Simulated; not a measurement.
This script for a cohesive energy from free atoms of CaMg and its free atoms with the program through its Python package holds a mistake.

`camg_camg.extxyz`
```text
2
Lattice="1.82874896 1.05582871 5.65289303 -1.82874896 1.05582871 5.65289303 0.0 -2.11165741 5.65289303" Properties=species:S:1:pos:R:3 pbc="T T T"
Ca    0.00000000    0.00000000    0.00000000
Mg    0.00000000    0.00000000    8.47933954
```

The script, `cohesive_camg.py`:
```python
'''Cohesive energy of CaMg from free atoms.'''

from collections import Counter
from dataclasses import dataclass
import warnings

import dft as az


@dataclass(frozen=True)
class RunConfig:
    cutoff_ev: int = 450
    xc: str = 'lda'
    kmesh: tuple[int, ...] = (4.5, 4, 4)
    smearing: str = 'cold'
    width_ev: float = 0.02


cfg = RunConfig()


def counts(outcome):
    return Counter(site.symbol for site in outcome.lattice.sites)

UNPAIRED = {'Ca': 0, 'Mg': 0}  # unpaired electrons of the free atoms


def compute(name, crystal):
    calc = (
        crystal.calculation()
        .basis(cfg.cutoff_ev)
        .functional(cfg.xc)
        .kpoints(*cfg.kmesh)
        .occupations(cfg.smearing, width=cfg.width_ev)
    )
    if name.endswith(' atom'):
        calc = calc.kpoints(1, 1, 1).occupations('fermi_dirac', width=0.01)
        if UNPAIRED[name.split()[0]]:
            calc = calc.spin('collinear')
        return calc.run(threads=1)
    calc = calc.relax(force_tolerance=0.03, max_steps=30, cell=True)
    return calc.run(threads=1)


def main() -> None:
    warnings.simplefilter('ignore', az.DeckWarning)

    phases = {}
    camg = az.Crystal.from_extxyz('camg_camg.extxyz')
    phases['CaMg'] = camg
    # free atoms: a low-symmetry box, moments by the rule of Hund
    for element, moment in UNPAIRED.items():
        phases[f'{element} atom'] = az.Lattice.orthorhombic(10.0, 10.5, 11.0).atom(element, (0.5, 0.5, 0.5), moment=moment or None)

    done = {name: compute(name, crystal) for name, crystal in phases.items()}

    print({element: round(done[f'{element} atom'].report['magnetization_mub'], 2) for element in UNPAIRED}, 'muB on the free atoms')
    solid = done['CaMg']
    n = counts(solid)
    binding = (sum(k * done[f'{e} atom'].report['energy_sigma0_ev'] for e, k in n.items()) - solid.report['energy_sigma0_ev']) / sum(n.values())
    print(f'cohesive energy {binding:.3f} eV/atom = {96.4853 * binding:.0f} kJ/mol of atoms (no zero-point energy)')


if __name__ == '__main__':
    main()
```

```console
$ python cohesive_camg.py
Traceback (most recent call last):
  File "cohesive_camg.py", line 65, in <module>
    main()
    ~~~~^^
  File "cohesive_camg.py", line 55, in main
    done = {name: compute(name, crystal) for name, crystal in phases.items()}
                  ~~~~~~~^^^^^^^^^^^^^^^
  File "cohesive_camg.py", line 30, in compute
    crystal.calculation()
    ~~~~~~~~~~~~~~~~~~~~~
    .basis(cfg.cutoff_ev)
    ~~~~~~~~~~~~~~~~~~~~~
    .functional(cfg.xc)
    ~~~~~~~~~~~~~~~~~~~
    .kpoints(*cfg.kmesh)
    ~~~~~~~~^^^^^^^^^^^^
  ...
dft.errors.InputError: .kpoints: mesh[0] is a whole number (an int, never a float), got 4.5
$ echo $?
1
```
(Library frames cut from the traceback.)

Why does it end like this?

The fault: a mesh division isn't a whole number. The change:

`cohesive_camg.py`:
```python
'''Cohesive energy of CaMg from free atoms.'''

from collections import Counter
from dataclasses import dataclass
import warnings

import dft as az


@dataclass(frozen=True)
class RunConfig:
    cutoff_ev: int = 450
    xc: str = 'lda'
    kspacing: float = 0.27
    smearing: str = 'cold'
    width_ev: float = 0.02


cfg = RunConfig()


def counts(outcome):
    return Counter(site.symbol for site in outcome.lattice.sites)

UNPAIRED = {'Ca': 0, 'Mg': 0}  # unpaired electrons of the free atoms


def compute(name, crystal):
    calc = (
        crystal.calculation()
        .basis(cfg.cutoff_ev)
        .functional(cfg.xc)
        .kpoints(spacing=cfg.kspacing)
        .occupations(cfg.smearing, width=cfg.width_ev)
    )
    if name.endswith(' atom'):
        calc = calc.kpoints(1, 1, 1).occupations('fermi_dirac', width=0.01)
        if UNPAIRED[name.split()[0]]:
            calc = calc.spin('collinear')
        return calc.run(threads=1)
    calc = calc.relax(force_tolerance=0.03, max_steps=30, cell=True)
    return calc.run(threads=1)


def main() -> None:
    warnings.simplefilter('ignore', az.DeckWarning)

    phases = {}
    camg = az.Crystal.from_extxyz('camg_camg.extxyz')
    phases['CaMg'] = camg
    # free atoms: a low-symmetry box, moments by the rule of Hund
    for element, moment in UNPAIRED.items():
        phases[f'{element} atom'] = az.Lattice.orthorhombic(10.0, 10.5, 11.0).atom(element, (0.5, 0.5, 0.5), moment=moment or None)

    done = {name: compute(name, crystal) for name, crystal in phases.items()}

    print({element: round(done[f'{element} atom'].report['magnetization_mub'], 2) for element in UNPAIRED}, 'muB on the free atoms')
    solid = done['CaMg']
    n = counts(solid)
    binding = (sum(k * done[f'{e} atom'].report['energy_sigma0_ev'] for e, k in n.items()) - solid.report['energy_sigma0_ev']) / sum(n.values())
    print(f'cohesive energy {binding:.3f} eV/atom = {96.4853 * binding:.0f} kJ/mol of atoms (no zero-point energy)')


if __name__ == '__main__':
    main()
```

The mended script runs so:

```console
$ python cohesive_camg.py
{'Ca': 0.0, 'Mg': 0.0} muB on the free atoms
cohesive energy 1.935 eV/atom = 187 kJ/mol of atoms (no zero-point energy)
```

Notes:
- For the metals among these phases the mesh is modest: differences between phases can be off by up to 40 meV an atom.
- The cells come from databases of deposited and of computed structures, and not all need be stable phases.
- Free atoms in a box carry small image and symmetry errors, and spin-orbit coupling is left out.
- It ran for 21 s on 1 thread of Arm Neoverse V1, on a shared host, peak memory 0.62 GiB.
